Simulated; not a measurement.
**InSe: an axial (c/a) deformation path**

Aim: for InSe, follow an axial (c/a) deformation at fixed volume.

Program: an electronic-structure code. Level of theory: DFT r2SCAN, scalar-relativistic, plane waves, PAW. These are calculated values, not measurements.

4 further runs of the same task are left out: 2 that didn't finish, 2 set aside as unsound or not needed.

## 1. Starting point

It takes space group C2/m (No. 12, monoclinic). Conventional cell: a = 11.632 Å, b = 4.101 Å, c = 5.075 Å, α = 90.00°, β = 109.64°, γ = 90.00°. In (site symmetry m) is surrounded by 3 Se at 2.68 to 2.69 Å and 1 In at 2.80 Å. Se (site symmetry m) is surrounded by 3 In at 2.68 to 2.69 Å.

Coordinates:

```
CELL_PARAMETERS angstrom
5.81537 -2.05055 -0.07685
5.81537 2.05055 -0.07685
-1.64238 0.00000 4.80226
ATOMIC_POSITIONS crystal
In 0.88817 0.88817 0.04783
In 0.11183 0.11183 0.95217
Se 0.66184 0.66184 0.66855
Se 0.33816 0.33816 0.33145
```

This cell was relaxed beforehand with the same method: volume 28.50 Å³/atom, gap on the mesh 1.53 eV.

## 2. The reference: the undisturbed cell on the scan's mesh

Input file input.yaml:

```yaml
crystal:
  lattice:
    - [5.8153674472, -2.0505493954, -0.0768518374]
    - [5.8153674472, 2.0505493954, -0.0768518374]
    - [-1.642382698, 0.0, 4.802256475]
  atoms:
    - { symbol: In, position: [0.8881706587, 0.8881706587, 0.0478327468] }
    - { symbol: In, position: [0.1118293413, 0.1118293413, 0.9521672532] }
    - { symbol: Se, position: [0.6618440279, 0.6618440279, 0.6685497164] }
    - { symbol: Se, position: [0.3381559721, 0.3381559721, 0.3314502836] }
basis:
  ecutwfc: 500
kpoints:
  mp_grid: { grid: [8, 8, 6] }
hamiltonian:
  xc: r2scan
scf:
  occupations: { method: gaussian, width: 0.05 }
output:
  forces: true
  stress: true
  eigenvalues: true
  write_density: true
  write_potential: true
  elf: true
  volumetric_format: npy
```

Launch:

```
dft run input.yaml --threads 1 --pin off --max-ram 2560MiB --backend cpu --events-out ev --progress --plain --runs-dir out
```

Log:

```text
Warning: RAYON_NUM_THREADS=1 ignored (pool sized by the plan → 1); use --threads N
Engine: dft, aarch64-unknown-linux-gnu
Pseudopotentials: kind: paw
Pseudopotential: In, paw, valence charge 13, recommended cutoff 500 eV (meta_gga), In.paw
Pseudopotential: Se, paw, valence charge 16, recommended cutoff 500 eV (meta_gga), Se.paw
Functional definition: r2SCAN
  parameter k0 = 0.174
  parameter k1 = 0.065
  parameter a1 = 4.9479
  exchange = r2scan_x(k0 = k0, k1 = k1, a1 = a1)
  correlation = r2scan_c
Crystal: 4 atoms, lattice volume = 114.013 Å³
Basis set: ecut = 500 eV, 2891 PW (Γ), exchange–correlation on 180×180×160 points (64 copies of the dense FFT grid, shifted against one another)
Bands: 35, of which v1, the nominal top of the filled ones, is band 29 counted from 1 (28 counted from 0)
Symmetry: 4 space group operations
Space group: C2/m (ITA 12), of the structure as read, at distance tolerance 4.8e-5 Å
k-points: 114 of 384
Non-local potential: In, projectors of the file, l = 0: 2, l = 1: 2, l = 2: 2, l = 3: 2
Non-local potential: Se, projectors of the file, l = 0: 2, l = 1: 2, l = 2: 3, l = 3: 1
PAW form: soft (Blöchl's): semilocal exchange-correlation on the pseudo side does not see the compensation charge
PAW frozen core: In, regenerated for the run's functional (the file was generated under x = pbe(κ = 0.804, μ = 0.2195149727645171), c = pbe(β = 0.06672455060314922))
PAW frozen core: Se, regenerated for the run's functional (the file was generated under x = pbe(κ = 0.804, μ = 0.2195149727645171), c = pbe(β = 0.06672455060314922))
PAW one-centre angular grid: In, 590 points (default); XC on 289 of its mesh's 2783 points in the sphere
PAW one-centre angular grid: Se, 590 points (default); XC on 160 Gauss nodes
Initial density: superposition of atomic densities (neutral atoms: chi_scale 0, normalization atom), corrected by the library's trained network
Initial wavefunctions: pseudopotential atomic-orbital guess
Functional: x = r2scan, c = r2scan; τ floored in thin density (d = 2e-4 eV/Å³)
SCF iter   1: F=—  HF=-22182.481996 eV  |F-HF|=—  |Δ(HF+E_count)|=         —  Δρ=6.87e-3  dr2=4.51e-2  dr2_τ=1.39e-2  ethr=1.77e-3  ⟨swp⟩=7.0  Hψ=17145  notcnv=0
preconditioner: auto → Resta (q_TF=auto, 2.438 Å⁻¹)  ε∞=3.1  [insulator: Δε(μ)=1.533 eV  Ē_g=14.701 eV  σ=0.050 eV  W_gap=1.00  n_scr=32 (ndim 8)  ℏωp=21.4 eV  f_vac=0.050  D(μ)=0.00/eV (n_scr^D=0)  ε∞_Penn≈3.1]
SCF iter   2: F=—  HF=-22182.493171 eV  |F-HF|=—  |Δ(HF+E_count)|=   1.12e-2  Δρ=2.87e-3  dr2=8.36e-3  dr2_τ=3.43e-4  ethr=7.77e-5  ⟨swp⟩=2.0  Hψ=7614  notcnv=0  defer=188
SCF iter   3: F=—  HF=-22182.493484 eV  |F-HF|=—  |Δ(HF+E_count)|=   3.13e-4  Δρ=8.14e-4  dr2=7.02e-4  dr2_τ=1.54e-5  ethr=1.44e-5  ⟨swp⟩=3.0  Hψ=6004  notcnv=0  defer=188
SCF iter   4: F=—  HF=-22182.493625 eV  |F-HF|=—  |Δ(HF+E_count)|=   1.41e-4  Δρ=2.19e-4  dr2=4.79e-5  dr2_τ=1.72e-6  ethr=1.21e-6  ⟨swp⟩=3.0  Hψ=7108  notcnv=0  defer=188
SCF iter   5: F=—  HF=-22182.493637 eV  |F-HF|=—  |Δ(HF+E_count)|=   1.17e-5  Δρ=6.31e-5  dr2=5.20e-6  dr2_τ=1.79e-7  ethr=8.25e-8  ⟨swp⟩=2.0  Hψ=6485  notcnv=0  defer=188
SCF iter   6: F=—  HF=-22182.493639 eV  |F-HF|=—  |Δ(HF+E_count)|=   2.14e-6  Δρ=1.57e-5  dr2=3.62e-7  dr2_τ=8.94e-9  ethr=8.96e-9  ⟨swp⟩=2.0  Hψ=5828  notcnv=0  defer=188
SCF iter   7: F=-22182.493639 eV  HF=-22182.493639 eV  |F-HF|=5.58e-9  |Δ(HF+E_count)|=   3.09e-7  Δρ=3.83e-6  dr2=1.85e-8  dr2_τ=1.13e-9  ethr=1.72e-10  ⟨swp⟩=13.1  Hψ=29375  notcnv=0
SCF 1 converged in 7 iterations: F = -22182.493639 eV  dr2 = 1.85e-8
SCF converged after 7 iterations
Free energy (F): -22182.493639 eV
Harris-Foulkes:  -22182.493639 eV  (|F-HF|=5.58e-9)
Internal energy: -22182.493639 eV  (E = F + TS)
E sigma→0 (E₀):  -22182.493639 eV
Fermi energy:    7.718668 eV
--- Per-component energies (eV) ---
  E_band       = -933.233826
  E_kinetic    = 722.214177
  E_local      = -7770.224496  (includes V_loc(G=0)·N_el)
  E_nonlocal   = -454.851966
  E_hartree    = 3590.346074
  E_xc         = -597.806054
  E_vxc        = -423.640130  (∫ρ·V_xc dr)
  E_paw        = -12219.337402  (= ΣΔE_a)
  E_vpaw       = -212.410299  (= ΣTr[D̂ρ^β])
  E_aug_tail   = -0.000399  (compensation charges beyond the density's cutoff)
  E_vtau       = 24.989218  (kinetic-family band-sum trace: ∫τ·v_τ [+ j·A + Jᵃ·Aᵃ] dr)
  E_ewald      = -5451.235124
  E_core_change = -1.598449  (= ΣΔE_core)
  E_smearing   = -0.000000  (= −TS)
  E_closure    = 0.000000  (closes the sum)
  Σ components = -22182.493639   (vs F -22182.493639, Δ=0.00e0)
--- Forces (eV/Å), atoms counted from 1 ---
  atom   1  In    -0.00272982     0.00000000    -0.00023217
  atom   2  In     0.00272982    -0.00000000     0.00023217
  atom   3  Se    -0.00362647     0.00000000     0.00054276
  atom   4  Se     0.00362647    -0.00000000    -0.00054276
  max |Σ_I F_I| component: 8.67e-19 eV/Å
--- Stress (GPa, compression-positive) ---
       -0.021763      -0.000000      -0.014412
       -0.000000       0.015159       0.000000
       -0.014412       0.000000       0.002815
  P = ⅓ Tr σ = -0.0013 GPa (-0.013 kbar)
--- Band table (eV; the first three rows and the last of 114) ---
  k-point 0: bands = ["-40.7691", "-40.7689", "-40.7688", "-40.7685", "-40.7438", "-40.7437", "-40.7434", "-40.7434", "-40.7318", "-40.7318", "-8.0645", "-7.9411", "-7.7508", "-7.7172", "-7.6755", "-7.6750", "-7.6231", "-7.5687", "-7.5400", "-7.3801", "-6.6523", "-4.9095", "2.2572", "3.1155", "3.3137", "4.7100", "4.9373", "5.5973", "5.8133", "10.0424", "10.2970", "11.0986", "12.2041", "12.8956", "13.0091"]
  k-point 1: bands = ["-40.7691", "-40.7689", "-40.7688", "-40.7685", "-40.7438", "-40.7437", "-40.7434", "-40.7434", "-40.7318", "-40.7317", "-8.0693", "-7.9403", "-7.7513", "-7.7161", "-7.6767", "-7.6754", "-7.6225", "-7.5685", "-7.5398", "-7.3824", "-6.5528", "-5.0230", "1.9749", "2.8705", "3.5277", "4.9841", "5.0548", "5.8326", "6.0292", "9.5267", "9.7075", "11.5138", "11.8564", "12.8912", "13.8076"]
  k-point 2: bands = ["-40.7692", "-40.7688", "-40.7688", "-40.7685", "-40.7438", "-40.7437", "-40.7434", "-40.7434", "-40.7318", "-40.7317", "-8.0779", "-7.9388", "-7.7524", "-7.7134", "-7.6799", "-7.6747", "-7.6214", "-7.5681", "-7.5395", "-7.3869", "-6.2935", "-5.3110", "1.5557", "2.4742", "4.1512", "5.0937", "5.6398", "5.8531", "6.4476", "8.8762", "9.1383", "11.4206", "11.5739", "13.5485", "14.0555"]
  k-point 113: bands = ["-40.7693", "-40.7689", "-40.7687", "-40.7684", "-40.7437", "-40.7436", "-40.7436", "-40.7435", "-40.7318", "-40.7317", "-8.0347", "-7.9053", "-7.8136", "-7.7801", "-7.7070", "-7.6828", "-7.6341", "-7.5753", "-7.4622", "-7.3792", "-6.2472", "-5.2107", "0.8080", "2.0758", "4.7057", "5.2569", "5.6258", "6.2153", "6.4985", "9.5160", "10.4671", "10.8286", "12.1162", "13.1326", "13.1777"]
```

Run time: 63 s. Hardware: 1 thread of Arm Neoverse V2, shared host; peak memory 0.96 GiB.

Axes a, b and c in the maps are those of this run's conventional cell (a, b, c = 11.632, 4.101, 5.075 Å).

Density in a lattice plane of the grid's cell (edges 11.63 and 5.08 Å, at 0.000 of the third edge), which holds In and Se.

Ten even steps from '0' (0.02 e/Å³) to '9' (23.95 e/Å³):
```
002200000000000000000000
000000000000000051000000
000000000000000491000000
000000000000000000000000
000000019400000000000000
000000015000000000000000
000000000000000000000220
002410000000000000001420
```
Columns run along the first of these edges and rows up along the second, over one cell in 24 and 8 even steps from the bottom left corner. Atoms in the plane (fractional): In at (0.89, 0.05), In at (0.11, 0.95), Se at (0.66, 0.67), Se at (0.34, 0.33).

ELF in the same plane.

Ten even steps from ' ' (0.00) to '@' (0.86):
```
==::    ::..              ..==##%%%%%%--::----**
--::::::..                ==%%##==##@@**::::--++
  ......      ::##@@%%::  ++%%++--%%%%==        
            ==@@@@@@@@++  ++@@@@@@@@==          
          ==%%%%--++%%++  ::%%@@##::      ......
--++--::::**@@##==##%%==                ..::::::
==**----::--%%%%%%##==..              ..::    ::
##::    ..::------::          ::------::..    ::
```
Columns run along the first of these edges and rows up along the second, over one cell in 24 and 8 even steps from the bottom left corner. Atoms in the plane (fractional): In at (0.89, 0.05), In at (0.11, 0.95), Se at (0.66, 0.67), Se at (0.34, 0.33).

Both are smooth fields of the valence electrons: close to the nuclei they are not physical.

The highest ELF values outside the cores: 0.87 beside Se, off the lines to its neighbours, 1.0 Å from Se; 0.81 on the Se–In line, 0.9 Å from Se; 0.63 between the atoms, 1.5 Å from In.

Reference values: F = -22182.4936 eV; pressure 0.00 GPa; largest force 0.004 eV/Å; gap on the mesh 1.53 eV.

## 3. A further run, with the input changed

input.yaml: that of step 2 with these lines changed.

```diff
@@ -18,9 +18,7 @@
   occupations: { method: gaussian, width: 0.05 }
+  mixing: { algorithm: anderson, beta: 1.5, ndim: 1, preconditioner: none }
+  max_iter: 60
 output:
   forces: true
+  eigenvalues: true
   stress: true
-  eigenvalues: true
-  write_density: true
-  write_potential: true
-  elf: true
-  volumetric_format: npy
```

Launch:

```
dft run input.yaml --threads 1 --pin off --max-ram 2560MiB --backend cpu --events-out ev --progress --plain --runs-dir out
```

Log:

```text
Error: invalid value for `scf.mixing.beta`: must be finite and in (0, 1]; got 1.5
```

Wall time 0.02 s (1 thread of Arm Neoverse V2, shared host); peak memory 0.031 GiB.

## 4. What went wrong

The run ended at the input check. Its message: «invalid value for `scf.mixing.beta`: must be finite and in (0, 1]; got 1.5»

Look at the input: scf.mixing.beta is 1.5. The number typed is not permitted for that setting.

The cure: delete scf.mixing.beta (the default then holds).

## 5. Setting up an axial (c/a) deformation path

At fixed volume and fractional coordinates, lengths along (0.000, 0.000, 1.000) are scaled against those across it; ρ is that ratio over its starting value.

## 6. ρ = 0.850

input.yaml: that of step 2 with these lines changed.

```diff
@@ -2,5 +2,5 @@
   lattice:
-    - [5.8153674472, -2.0505493954, -0.0768518374]
-    - [5.8153674472, 2.0505493954, -0.0768518374]
-    - [-1.642382698, 0.0, 4.802256475]
+    - [6.1390926233, -2.1646977223, -0.0689604689]
+    - [6.1390926233, 2.1646977223, -0.0689604689]
+    - [-1.733809531, 0.0, 4.3091469169]
   atoms:
@@ -22,5 +22 @@
   eigenvalues: true
-  write_density: true
-  write_potential: true
-  elf: true
-  volumetric_format: npy
```

Launch:

```
dft run input.yaml --threads 1 --pin off --max-ram 2560MiB --backend cpu --events-out ev --progress --plain --runs-dir out
```

Log (excerpt; [...] marks lines left out):

```text
Warning: RAYON_NUM_THREADS=1 ignored (pool sized by the plan → 1); use --threads N
[...]
Pseudopotentials: kind: paw
Pseudopotential: In, paw, valence charge 13, recommended cutoff 500 eV (meta_gga), In.paw
Pseudopotential: Se, paw, valence charge 16, recommended cutoff 500 eV (meta_gga), Se.paw
Functional definition: r2SCAN
[...]
Crystal: 4 atoms, lattice volume = 114.013 Å³
Basis set: ecut = 500 eV, 2903 PW (Γ), exchange–correlation on 192×192×144 points (64 copies of the dense FFT grid, shifted against one another)
Bands: 35, of which v1, the nominal top of the filled ones, is band 29 counted from 1 (28 counted from 0)
Symmetry: 4 space group operations
Space group: C2/m (ITA 12), of the structure as read, at distance tolerance 4.8e-5 Å
k-points: 114 of 384
[...]
SCF iter   1: F=—  HF=-22182.284822 eV  |F-HF|=—  |Δ(HF+E_count)|=         —  Δρ=6.93e-3  dr2=4.58e-2  dr2_τ=1.23e-2  ethr=1.77e-3  ⟨swp⟩=7.1  Hψ=17210  notcnv=0
[...]
SCF iter   7: F=-22182.296915 eV  HF=-22182.296915 eV  |F-HF|=5.00e-9  |Δ(HF+E_count)|=   3.35e-7  Δρ=3.86e-6  dr2=1.73e-8  dr2_τ=1.25e-9  ethr=1.72e-10  ⟨swp⟩=9.1  Hψ=16351  notcnv=0
[...]
SCF converged after 7 iterations
Free energy (F): -22182.296915 eV
[...]
E sigma→0 (E₀):  -22182.296915 eV
Fermi energy:    7.593418 eV
[...]
--- Forces (eV/Å), atoms counted from 1 ---
  atom   1  In     0.31711720     0.00000000    -0.10100725
  atom   2  In    -0.31711720     0.00000000     0.10100725
  atom   3  Se    -0.33757427     0.00000000    -0.44959339
  atom   4  Se     0.33757427     0.00000000     0.44959339
[...]
--- Stress (GPa, compression-positive) ---
       -3.825506       0.000000       1.922442
        0.000000      -2.309336       0.000000
        1.922442       0.000000       1.845720
  P = ⅓ Tr σ = -1.4297 GPa (-14.297 kbar)
--- Band table (eV; the first three rows and the last of 114) ---
[...]
```

It took 49 s on 1 thread of Arm Neoverse V2, shared host; peak memory 0.98 GiB.

## 7. Variant: mp_grid.shift [0.5, 0.5, 0.5], chi_scale 0.0

input.yaml: that of step 6 with these lines changed.

```diff
@@ -13,3 +13,3 @@
 kpoints:
-  mp_grid: { grid: [8, 8, 6] }
+  mp_grid: { grid: [8, 8, 6], shift: [0.5, 0.5, 0.5] }
 hamiltonian:
@@ -18,5 +18,6 @@
   occupations: { method: gaussian, width: 0.05 }
+  initial_density: { chi_scale: 0.0 }
 output:
   forces: true
+  eigenvalues: true
   stress: true
-  eigenvalues: true
```

Launch:

```
dft run input.yaml --threads 1 --pin off --max-ram 2560MiB --backend cpu --events-out ev --progress --plain --runs-dir out
```

Log:

```text
Warning: RAYON_NUM_THREADS=1 ignored (pool sized by the plan → 1); use --threads N
Engine: dft, aarch64-unknown-linux-gnu
Pseudopotentials: kind: paw
Pseudopotential: In, paw, valence charge 13, recommended cutoff 500 eV (meta_gga), In.paw
Pseudopotential: Se, paw, valence charge 16, recommended cutoff 500 eV (meta_gga), Se.paw
Functional definition: r2SCAN
  parameter k0 = 0.174
  parameter k1 = 0.065
  parameter a1 = 4.9479
  exchange = r2scan_x(k0 = k0, k1 = k1, a1 = a1)
  correlation = r2scan_c
Crystal: 4 atoms, lattice volume = 114.013 Å³
Basis set: ecut = 500 eV, 2903 PW (Γ), exchange–correlation on 192×192×144 points (64 copies of the dense FFT grid, shifted against one another)
Bands: 35, of which v1, the nominal top of the filled ones, is band 29 counted from 1 (28 counted from 0)
Symmetry: 4 space group operations
Space group: C2/m (ITA 12), of the structure as read, at distance tolerance 4.8e-5 Å
k-points: 108 of 384
Non-local potential: In, projectors of the file, l = 0: 2, l = 1: 2, l = 2: 2, l = 3: 2
Non-local potential: Se, projectors of the file, l = 0: 2, l = 1: 2, l = 2: 3, l = 3: 1
PAW form: soft (Blöchl's): semilocal exchange-correlation on the pseudo side does not see the compensation charge
PAW frozen core: In, regenerated for the run's functional (the file was generated under x = pbe(κ = 0.804, μ = 0.2195149727645171), c = pbe(β = 0.06672455060314922))
PAW frozen core: Se, regenerated for the run's functional (the file was generated under x = pbe(κ = 0.804, μ = 0.2195149727645171), c = pbe(β = 0.06672455060314922))
PAW one-centre angular grid: In, 590 points (default); XC on 289 of its mesh's 2783 points in the sphere
PAW one-centre angular grid: Se, 590 points (default); XC on 160 Gauss nodes
Initial density: superposition of atomic densities (chi_scale 0, normalization cell)
Initial wavefunctions: pseudopotential atomic-orbital guess
Functional: x = r2scan, c = r2scan; τ floored in thin density (d = 2e-4 eV/Å³)
SCF iter   1: F=—  HF=-22182.645065 eV  |F-HF|=—  |Δ(HF+E_count)|=         —  Δρ=3.27e-2  dr2=2.15e0  dr2_τ=3.33e-2  ethr=3.10e-3  ⟨swp⟩=7.0  Hψ=15408  notcnv=0
preconditioner: auto → Resta (q_TF=auto, 2.438 Å⁻¹)  ε∞=3.3  [insulator: Δε(μ)=1.366 eV  Ē_g=14.248 eV  σ=0.050 eV  W_gap=1.00  n_scr=32 (ndim 8)  ℏωp=21.4 eV  f_vac=0.007  D(μ)=0.00/eV (n_scr^D=0)  ε∞_Penn≈3.3]
SCF iter   2: F=—  HF=-22182.285564 eV  |F-HF|=—  |Δ(HF+E_count)|=   3.60e-1  Δρ=1.76e-2  dr2=3.69e-1  dr2_τ=9.40e-3  ethr=3.10e-3  ⟨swp⟩=2.7  Hψ=5671  notcnv=0  defer=186
SCF iter   3: F=—  HF=-22182.290421 eV  |F-HF|=—  |Δ(HF+E_count)|=   4.86e-3  Δρ=5.83e-3  dr2=3.68e-2  dr2_τ=1.16e-3  ethr=6.37e-4  ⟨swp⟩=3.0  Hψ=7188  notcnv=0  defer=78
automatic band count: iteration 3 solves 34 bands in place of 35: the levels show a gap, and the empty bands left out lie too high to hold charge; the band table lists the bands solved (type scf.n_extra_bands for more)
SCF iter   4: F=—  HF=-22182.295829 eV  |F-HF|=—  |Δ(HF+E_count)|=   5.41e-3  Δρ=1.75e-3  dr2=3.06e-3  dr2_τ=5.98e-5  ethr=6.34e-5  ⟨swp⟩=2.0  Hψ=7137  notcnv=0  defer=78
SCF iter   5: F=—  HF=-22182.296991 eV  |F-HF|=—  |Δ(HF+E_count)|=   1.16e-3  Δρ=3.47e-4  dr2=1.43e-4  dr2_τ=4.81e-6  ethr=5.27e-6  ⟨swp⟩=3.0  Hψ=6925  notcnv=0  defer=78
SCF iter   6: F=—  HF=-22182.297110 eV  |F-HF|=—  |Δ(HF+E_count)|=   1.19e-4  Δρ=1.03e-4  dr2=8.59e-6  dr2_τ=2.31e-7  ethr=2.46e-7  ⟨swp⟩=2.9  Hψ=5526  notcnv=0  defer=78
SCF iter   7: F=—  HF=-22182.297120 eV  |F-HF|=—  |Δ(HF+E_count)|=   9.93e-6  Δρ=1.44e-5  dr2=2.41e-7  dr2_τ=7.53e-9  ethr=1.48e-8  ⟨swp⟩=2.1  Hψ=5668  notcnv=0  defer=78
SCF iter   8: F=-22182.297121 eV  HF=-22182.297121 eV  |F-HF|=6.17e-9  |Δ(HF+E_count)|=   1.89e-7  Δρ=2.63e-6  dr2=7.97e-9  dr2_τ=7.12e-10  ethr=1.72e-10  ⟨swp⟩=9.6  Hψ=15900  notcnv=0
SCF 1 converged in 8 iterations: F = -22182.297121 eV  dr2 = 7.97e-9
SCF converged after 8 iterations
Free energy (F): -22182.297121 eV
Harris-Foulkes:  -22182.297121 eV  (|F-HF|=6.17e-9)
Internal energy: -22182.297121 eV  (E = F + TS)
E sigma→0 (E₀):  -22182.297121 eV
Fermi energy:    7.521345 eV
--- Per-component energies (eV) ---
  E_band       = -931.728367
  E_kinetic    = 720.724705
  E_local      = -7704.887249  (includes V_loc(G=0)·N_el)
  E_nonlocal   = -454.830854
  E_hartree    = 3558.551802
  E_xc         = -597.066599
  E_vxc        = -422.469889  (∫ρ·V_xc dr)
  E_paw        = -12219.256589  (= ΣΔE_a)
  E_vpaw       = -212.230037  (= ΣTr[D̂ρ^β])
  E_aug_tail   = -0.000394  (compensation charges beyond the density's cutoff)
  E_vtau       = 24.859425  (kinetic-family band-sum trace: ∫τ·v_τ [+ j·A + Jᵃ·Aᵃ] dr)
  E_ewald      = -5483.933495
  E_core_change = -1.598449  (= ΣΔE_core)
  E_smearing   = -0.000000  (= −TS)
  E_closure    = 0.000000  (closes the sum)
  Σ components = -22182.297121   (vs F -22182.297121, Δ=0.00e0)
--- Forces (eV/Å), atoms counted from 1 ---
  atom   1  In     0.31717280     0.00000000    -0.10069731
  atom   2  In    -0.31717280     0.00000000     0.10069731
  atom   3  Se    -0.33680287     0.00000000    -0.44941673
  atom   4  Se     0.33680287     0.00000000     0.44941673
  max |Σ_I F_I| component: 5.55e-17 eV/Å
--- Stress (GPa, compression-positive) ---
       -3.825436       0.000000       1.922921
        0.000000      -2.309075       0.000000
        1.922919       0.000000       1.841727
  P = ⅓ Tr σ = -1.4309 GPa (-14.309 kbar)
--- Band table (eV; the first three rows and the last of 108) ---
  k-point 0: bands = ["-40.7582", "-40.7580", "-40.7573", "-40.7570", "-40.7085", "-40.7082", "-40.7028", "-40.7021", "-40.6850", "-40.6850", "-8.0225", "-7.8517", "-7.7407", "-7.7350", "-7.7014", "-7.6947", "-7.6421", "-7.6210", "-7.5836", "-7.4521", "-6.5257", "-4.8445", "2.2525", "3.1805", "3.6633", "4.4491", "4.9201", "5.5922", "6.1694", "9.5493", "9.9958", "11.5361", "11.9419", "12.6674"]
  k-point 1: bands = ["-40.7582", "-40.7579", "-40.7573", "-40.7570", "-40.7085", "-40.7083", "-40.7028", "-40.7021", "-40.6850", "-40.6850", "-8.0227", "-7.8510", "-7.7373", "-7.7337", "-7.7013", "-7.6981", "-7.6403", "-7.6177", "-7.5829", "-7.4599", "-6.3029", "-5.0579", "1.7683", "2.6550", "4.2792", "4.5507", "5.3795", "5.7303", "6.6704", "8.8811", "9.2665", "11.2991", "11.8168", "13.0265"]
  k-point 2: bands = ["-40.7582", "-40.7579", "-40.7573", "-40.7571", "-40.7084", "-40.7083", "-40.7027", "-40.7022", "-40.6850", "-40.6850", "-8.0240", "-7.8498", "-7.7398", "-7.7265", "-7.7082", "-7.6947", "-7.6375", "-7.6168", "-7.5828", "-7.4668", "-6.0137", "-5.3169", "1.4960", "2.2059", "4.7361", "5.0409", "5.5232", "5.7695", "6.6103", "8.3258", "9.6053", "10.8158", "10.8574", "13.4445"]
  k-point 107: bands = ["-40.7582", "-40.7579", "-40.7573", "-40.7570", "-40.7084", "-40.7083", "-40.7027", "-40.7022", "-40.6850", "-40.6850", "-7.9998", "-7.8228", "-7.8070", "-7.7622", "-7.7405", "-7.7043", "-7.6565", "-7.6224", "-7.5273", "-7.4440", "-6.0677", "-5.0388", "1.1426", "2.5210", "3.9487", "4.4905", "5.5710", "6.0496", "6.7438", "8.6115", "10.2522", "10.6477", "11.7203", "12.6306"]
```

Wall time 48 s (1 thread of Arm Neoverse V2, shared host); peak memory 0.95 GiB.

```csv
run,ending,energy change,pressure (GPa),gap (eV),force (eV/Å),cycles,time
step 6,converged,0,-1.4,1.16,0.56,7,49 s
variant,converged,-0.1 meV/atom,-1.4,1.18,0.56,8,48 s
```

Changing the k-point mesh and start moves the energy by -0.1 meV/atom, and the gap on the mesh goes from 1.16 to 1.18 eV. Sampling errors of the energy have no fixed sign. A gap read on a mesh depends on which points the mesh holds, and a coarse mesh shifts the density too.

[end of part 1 of 2]
